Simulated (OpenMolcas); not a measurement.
# A workflow on SiHF3 (SMILES F[SiH](F)F), part 3 of 3

OpenMolcas 26.06. Earlier steps stand in the parts before.

### Step 6. The energy along one coordinate at MC-PDFT[tPBE](2,2)/ANO-R1 (sfX2C) (run 5)

File step5.inp:

```
>>> EXPORT MOLCAS_PRINT=2
>>> COPY $CurrDir/step2.RasOrb $Project.RasOrb
>>> ForEach K in (1, 2, 3, 4, 5, 6, 7, 8, 9)
&GATEWAY
Coord=$CurrDir/point$K.xyz
Basis=ANO-R1
Group=NoSym
&SEWARD
&RASSCF
FileOrb=$Project.RasOrb
Spin=1
Nactel=2 0 0
Inactive=20
Ras2=2
OrbListing=Nothing
&MCPDFT
KSDFT=T:PBE
>>> EndDo
```

Command:

```bash
$ export MOLCAS_MEM=1860
$ pymolcas step5.inp > step5.log
```

Log:

```text
--- Start Module: gateway ---

                                              &GATEWAY

                       available to each process: 1.9 GB of memory, 1 thread

++    Symmetry information:
      ---------------------

                    Character Table for C1

                             E
                    a        1  x, y, xy, Rz, z, xz, Ry, yz, Rx, I
--

++    Basis set information:
      ----------------------

      Basis set label: F.ANO-R...3S2P1D.

      Electronic valence basis set:
      ------------------
      Associated Effective Charge   9.000000 au
      Associated Actual Charge      9.000000 au
      Nuclear Model: Finite nucleus - Gaussian distribution
        Gaussian exponent, Xi/bohr**(-2):  5.35469E+08

      Shell  nPrim  nBasis  Cartesian Spherical Contaminant
         s      13       3        X
         p       8       2        X
         d       4       1                 X

      Basis set label: SI.ANO-R...4S3P1D.

      Electronic valence basis set:
      ------------------
      Associated Effective Charge  14.000000 au
      Associated Actual Charge     14.000000 au
      Nuclear Model: Finite nucleus - Gaussian distribution
        Gaussian exponent, Xi/bohr**(-2):  4.34677E+08

      Shell  nPrim  nBasis  Cartesian Spherical Contaminant
         s      16       4        X
         p      11       3        X
         d       7       1                 X

      Basis set label: F.ANO-R...3S2P1D.

      Electronic valence basis set:
      ------------------
      Associated Effective Charge   9.000000 au
      Associated Actual Charge      9.000000 au
      Nuclear Model: Finite nucleus - Gaussian distribution
        Gaussian exponent, Xi/bohr**(-2):  5.35469E+08

      Shell  nPrim  nBasis  Cartesian Spherical Contaminant
         s      13       3        X
         p       8       2        X
         d       4       1                 X

      Basis set label: H.ANO-R...2S1P.

      Electronic valence basis set:
      ------------------
      Associated Effective Charge   1.000000 au
      Associated Actual Charge      1.000000 au
      Nuclear Model: Finite nucleus - Gaussian distribution
        Gaussian exponent, Xi/bohr**(-2):  2.12482E+09

      Shell  nPrim  nBasis  Cartesian Spherical Contaminant
         s       7       2        X
         p       4       1        X
--

++    Molecular structure info:
      -------------------------

                    ************************************************
                    **** Cartesian Coordinates / bohr, angstrom ****
                    ************************************************

     Center  Label                x              y              z                     x              y              z
        1      F1              -0.568864      -0.143850       2.806170             -0.301030      -0.076122       1.484961
        2      SI2              0.352944       0.014698      -0.015380              0.186770       0.007778      -0.008139
        3      F3              -0.852323       2.432981      -1.253907             -0.451030       1.287478      -0.663539
        4      F4              -0.661083      -2.375805      -1.461777             -0.349830      -1.257222      -0.773539
        5      H5               2.833455       0.117919      -0.123021              1.499400       0.062400      -0.065100

                    ***************************************
                    *    InterNuclear Distances / bohr    *
                    ***************************************

               1 F1            2 SI2           3 F3            4 F4            5 H5
    1 F1       0.000000
    2 SI2      2.972543        0.000000
    3 F3       4.817118        2.972324        0.000000
    4 F4       4.817208        2.972343        4.817074        0.000000
    5 H5       4.497161        2.484990        4.497041        4.496968        0.000000

                    *******************************************
                    *    InterNuclear Distances / angstrom    *
                    *******************************************

               1 F1            2 SI2           3 F3            4 F4            5 H5
    1 F1       0.000000
    2 SI2      1.573002        0.000000
    3 F3       2.549109        1.572886        0.000000
    4 F4       2.549157        1.572896        2.549086        0.000000
    5 H5       2.379795        1.315000        2.379732        2.379693        0.000000

                    **************************************
                    *    Valence Bond Angles / degree    *
                    **************************************
                          Atom centers                 Phi
                      1 F1       2 SI2      3 F3       108.25
                      1 F1       2 SI2      4 F4       108.25
                      1 F1       2 SI2      5 H5       110.66
                      3 F3       2 SI2      4 F4       108.25
                      3 F3       2 SI2      5 H5       110.67
                      4 F4       2 SI2      5 H5       110.66
--

            Nuclear Potential Energy            189.25251772 au

--- Stop Module: gateway /rc=_RC_ALL_IS_WELL_ ---

--- Start Module: seward ---

                                              &SEWARD

                       available to each process: 1.9 GB of memory, 1 thread

[... 124 lines left out ...]
      Convergence after 10 iterations
[... 12 lines left out ...]
      conf/sym  11     Coeff  Weight
[... 14 lines left out ...]
      RASSCF energy for state  1                   -589.01023235
[... 42 lines left out ...]
      Dipole Moment (debye):
[... 114 lines left out ...]
      Wave function energy weight                0.00
[... 249 lines left out ...]
      Nuclear repulsion energy =  188.40962572
[... 89 lines left out ...]
      printout of CI-coefficients larger than  0.05 for root  1
[... 9 lines left out ...]
      *                                                    Final results                                                     *
[... 19 lines left out ...]
::    RASSCF root number  1 Total energy:   -589.02054576
[... 88 lines left out ...]
      Spin density orbitals for root   1 are written to the SPDORB.1 file
[... 117 lines left out ...]
      Total MCPDFT energy for state   1                                  -590.32222884
[... 263 lines left out ...]
      Convergence after  9 iterations
[... 12 lines left out ...]
      conf/sym  11     Coeff  Weight
[... 14 lines left out ...]
      RASSCF energy for state  1                   -589.01436043
[... 42 lines left out ...]
      Dipole Moment (debye):
[... 113 lines left out ...]
      Wave function energy weight                0.00
[... 247 lines left out ...]
      Nuclear repulsion energy =  186.77246014
[... 89 lines left out ...]
      printout of CI-coefficients larger than  0.05 for root  1
[... 9 lines left out ...]
      *                                                    Final results                                                     *
[... 19 lines left out ...]
::    RASSCF root number  1 Total energy:   -588.99083454
[... 87 lines left out ...]
      Spin density orbitals for root   1 are written to the SPDORB.1 file
[... 117 lines left out ...]
      Total MCPDFT energy for state   1                                  -590.29370929
[... 263 lines left out ...]
      Convergence after  8 iterations
[... 12 lines left out ...]
      conf/sym  11     Coeff  Weight
[... 14 lines left out ...]
      RASSCF energy for state  1                   -588.95329453
[... 42 lines left out ...]
      Dipole Moment (debye):
[... 111 lines left out ...]
      Wave function energy weight                0.00
[... 246 lines left out ...]
      Nuclear repulsion energy =  184.82856117
[... 89 lines left out ...]
      printout of CI-coefficients larger than  0.05 for root  1
[... 9 lines left out ...]
      *                                                    Final results                                                     *
[... 19 lines left out ...]
::    RASSCF root number  1 Total energy:   -588.91387125
[... 85 lines left out ...]
      Spin density orbitals for root   1 are written to the SPDORB.1 file
[... 117 lines left out ...]
      Total MCPDFT energy for state   1                                  -590.21294626
[... 265 lines left out ...]
      Convergence after  7 iterations
[... 12 lines left out ...]
      conf/sym  11     Coeff  Weight
[... 14 lines left out ...]
      RASSCF energy for state  1                   -588.88541445
[... 42 lines left out ...]
      Dipole Moment (debye):
[... 111 lines left out ...]
      Wave function energy weight                0.00
[... 246 lines left out ...]
      Nuclear repulsion energy =  183.03425184
[... 89 lines left out ...]
      printout of CI-coefficients larger than  0.05 for root  1
[... 9 lines left out ...]
      *                                                    Final results                                                     *
[... 19 lines left out ...]
::    RASSCF root number  1 Total energy:   -588.87126343
[... 85 lines left out ...]
      Spin density orbitals for root   1 are written to the SPDORB.1 file
[... 117 lines left out ...]
      Total MCPDFT energy for state   1                                  -590.16090876
[... 265 lines left out ...]
      Convergence after  6 iterations
[... 12 lines left out ...]
      conf/sym  11     Coeff  Weight
[... 14 lines left out ...]
      RASSCF energy for state  1                   -588.86737572
[... 42 lines left out ...]
      Dipole Moment (debye):
[... 17 lines left out ...]
++    Static properties:
      ------------------

      LoProp Charges per center

                   F1       SI2      F3       F4       H5
      Nuclear      9.0000  14.0000   9.0000   9.0000   1.0000
      Electronic  -9.4525 -12.6377  -9.4525  -9.4525  -1.0049

      Total       -0.4525   1.3623  -0.4525  -0.4525  -0.0049
--

      Natural Bond Order analysis for root number:  1

++    Natural Bond Order analysis
      ---------------------------
      Based on LoProp computed density
      -------------------------------------------------------------------------------------
      Atom A       Atom B       Bond Order
      -------------------------------------------------------------------------------------
      NBO located      1.000 non-bonded electrons on atom F1
      NBO located      1.018 non-bonded electrons on atom F1
      NBO located      1.003 non-bonded electrons on atom F1
      NBO located      0.993 non-bonded electrons on atom SI2
      NBO located      1.000 non-bonded electrons on atom SI2
      NBO located      0.999 non-bonded electrons on atom SI2
      NBO located      0.997 non-bonded electrons on atom SI2
      NBO located      0.997 non-bonded electrons on atom SI2
      NBO located      1.000 non-bonded electrons on atom F3
      NBO located      1.000 non-bonded electrons on atom F4
      NBO located      1.017 non-bonded electrons on atom F4
      The remaining   11.078 electrons are to be considered as diffuse
--

--

      Average orbitals are written to the RASORB file
      Natural orbitals for root   1 are written to the RASORB.1 file
      Spin density orbitals for root   1 are written to the SPDORB.1 file

--- Stop Module: rasscf /rc=_RC_ALL_IS_WELL_ ---
--- Module rasscf spent 1 second ---

--- Start Module: mcpdft ---

                                              &MCPDFT

                       available to each process: 1.9 GB of memory, 1 thread

 ###############################################################################
 ###    WARNING: Deprecation warning: KSDF should be replaced                ###
 ###    with FUNC keyword                                                    ###
 ###############################################################################

++    Wave function specifications:
      -----------------------------

      Number of closed shell electrons          40
      Number of electrons in active shells       2
      Max number of holes in RAS1 space          0
      Max nr of electrons in RAS3 space          0
      Number of inactive orbitals               20
      Number of active orbitals                  2
      Number of secondary orbitals              43
      Spin quantum number                      0.0
      State symmetry                             1
      Number of CSFs                             3
      Number of RASSCF root(s) available         1
--

++    Orbital specifications:
      -----------------------

      Symmetry species                           1
                                                 a
      Frozen orbitals                            0
      Inactive orbitals                         20
      Active orbitals                            2
      RAS1 orbitals                              0
      RAS2 orbitals                              2
      RAS3 orbitals                              0
      Secondary orbitals                        43
      Deleted orbitals                           0
      Number of basis functions                 65
--

++    MCPDFT specifications:
      ----------------------

      Cholesky decomposition                     Off
      Type of calculation                        MC-PDFT
      On-Top Functional                          T:PBE
      Exchange scaling factor                    1.00
      Correlation scaling factor                 1.00
      Wave function energy weight                0.00
--

      Numerical integration parameters
      --------------------------------
      Radial quadrature type:                         MHL
      Size of radial grid:                            75
      Lebedev angular grid:                           29
      Angular grid pruned with the crowding factor:  3.00E+00
                                 and fading factor:  6.00E+00
      Screening threshold for integral computation:   1.00E-11
      Radial quadrature accuracy:                     1.00E-25
      Maximum batch size:                             128
      AO values are stored on disk

++    DFT functional specifications:
      ------------------------------
      Using Libxc version: 6.2.2
      Please cite the following reference:
      S. Lehtola, C. Steigemann, M. J.T. Oliveira, and M. A.L. Marques.,  SoftwareX 7, 1–5 (2018) doi:10.1016/j.softx.2017.11.002

      * Perdew, Burke & Ernzerhof
        - J. P. Perdew, K. Burke, and M. Ernzerhof.,  Phys. Rev. Lett. 77, 3865 (1996) doi:10.1103/PhysRevLett.77.3865
        - J. P. Perdew, K. Burke, and M. Ernzerhof.,  Phys. Rev. Lett. 78, 1396 (1997) doi:10.1103/PhysRevLett.78.1396
      * Perdew, Burke & Ernzerhof
        - J. P. Perdew, K. Burke, and M. Ernzerhof.,  Phys. Rev. Lett. 77, 3865 (1996) doi:10.1103/PhysRevLett.77.3865
        - J. P. Perdew, K. Burke, and M. Ernzerhof.,  Phys. Rev. Lett. 78, 1396 (1997) doi:10.1103/PhysRevLett.78.1396
--
   File JOBOLD not found -- use JOBIPH.
      The MO-coefficients are taken from the file:
      JOBIPH
 Reference MC-SCF energies taken from JOBIPH

++    MC-PDFT RESULTS, STATE 0001
      ---------------------------

      MCSCF reference energy                                             -588.86737572

      Integrated total density:                                                 42.000
      Integrated alpha density before functional transformation:                21.000
      Integrated  beta density before functional transformation:                21.000
      Integrated alpha density  after functional transformation:                21.980
      Integrated  beta density  after functional transformation:                20.020
      Integrated alpha tau     before functional transformation:                 0.000
      Integrated  beta tau     before functional transformation:                 0.000
      Integrated alpha tau      after functional transformation:                 0.000
      Integrated  beta tau      after functional transformation:                 0.000
      NOTE:
      Densities after transformation are intermediate quantities
      and should not be interpreted as real spin densities

      Exchange energy scaling factor                                          1.000000
      Correlation energy scaling factor                                       1.000000

      Integrated alpha exchange energy                                      -25.929549
      Integrated beta  exchange energy                                      -25.210446
      Integrated  correlation   energy                                       -1.464758

      Nuclear Repulsion energy                                            182.07700332
      CASSCF contribution energy                                         -537.55197543
      On-top energy                                                       -52.60475344

      Total MCPDFT energy for state   1                                  -590.15672887
--

::    MCPDFT root number  1 Total energy:   -590.15672887

--- Stop Module: mcpdft /rc=_RC_ALL_IS_WELL_ ---

>>> END FOREACH

.##################.
.# Happy landing! #.
.##################.

    Timing: Wall=103.42 User=91.48 System=10.41
```

Wall time 1.7 min (1 thread of Intel Xeon Platinum 8259CL at 2.50GHz (Skylake/Cascade Lake), shared host); peak memory 0.42 GiB.

The scan, from its lowest point:

```
H5–Si2 (Å)  energy (kJ/mol)
     1.315             27.9
     1.461              0.0
     1.607             14.8
     1.827             74.9
     2.119            174.7
     2.484            286.9
     2.923            376.3
     3.507            423.5
     4.384            434.5
```

### Step 7. Outcome

The summary covers parts 1 to 3.

| quantity | value |
| --- | --- |
| run 1, HF/ANO-R0: total energy | -588.26067 Eh |
| run 1, HF/ANO-R0: dipole moment | 0.56 D |
| run 1, HF/ANO-R0: HOMO energy | -12.97 eV |
| run 1, HF/ANO-R0: LUMO energy | 5.71 eV |
| run 1, HF/ANO-R0: HOMO–LUMO gap | 18.69 eV |
| run 2, CASSCF(2,2)/ANO-R1: total energy | -589.02055 Eh |
| run 2, CASSCF(2,2)/ANO-R1: dipole moment (CASSCF density) | 1.74 D |
| run 3, CASPT2(2,2)/ANO-R1: lowest energy of the scan | -589.67412 Eh |
| run 4, SC-NEVPT2(2,2)/ANO-R1: lowest energy of the scan | -589.66726 Eh |
| run 5, MC-PDFT[tPBE](2,2)/ANO-R1: lowest energy of the scan | -590.32223 Eh |

**Reading.** Mulliken charges (run 1, HF/ANO-R0) run from -0.37 on F1 to +1.34 on Si2; they depend strongly on the basis. Mulliken charges (run 2, CASSCF(2,2)/ANO-R1) run from -0.37 on F1 to +1.02 on Si2; they depend strongly on the basis.
